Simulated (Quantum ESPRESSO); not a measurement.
InPt:

```
Pt In
1.0
     1.58244    0.91362    4.32863
    -1.58244    0.91362    4.32863
     0.00000   -1.82725    4.32863
Pt In
1 1
Direct
  0.00000 0.00000 0.00000
  0.50000 0.50000 0.50000
```

The cell comes from a database or a generator and needn't be the stable form of this composition.

- Program: Quantum ESPRESSO 7.5
- Task: single point
- Functional: PBE
- Potentials or basis: SSSP 1.3 efficiency PBE
- Cutoff: 748 eV
- Density cutoff: 5987 eV
- k mesh: 10 × 10 × 10
- Occupations: fermi-dirac, width 0.05 eV
- Spin: no spin polarisation

On this cell: pressure -0.5 GPa; largest force under 0.003 eV/Å; band gap on the k mesh none (metal or under the smearing width).

The same run follows on a disturbed copy (atoms moved at random, drawn with an rms of 0.05 Å):

```
CELL_PARAMETERS angstrom
1.58244 0.91362 4.32863
-1.58244 0.91362 4.32863
0.00000 -1.82725 4.32863
ATOMIC_POSITIONS crystal
Pt 0.96986 0.02138 0.00763
In 0.47725 0.51998 0.50635
```

**Question.** What changes?

**Answer.** The energy (extrapolated to zero smearing) moves by +1.0 meV/atom; pressure -0.4 GPa; largest force 0.169 eV/Å; band gap on the k mesh none (metal or under the smearing width).

Forces in eV/Å, atoms in the order of the input:
```
Pt   0.033  0.019  0.165
In  -0.033 -0.019 -0.165
```

Stress tensor (GPa, compression positive):
```
-0.78 -0.02  0.02
-0.02 -0.76  0.01
 0.02  0.01  0.19
```

Of two timed runs behind this (PBE single point; inputs of 2 atoms), the shorter needed 2.9 min of wall time and the longer 8.5 min, on one thread of Arm Neoverse V1 or Intel Xeon Platinum 8488C (Sapphire Rapids). Launch command of the longer: `OMP_NUM_THREADS=1 pw.x -in pw.in > pw.out`. The hosts were shared with other jobs.
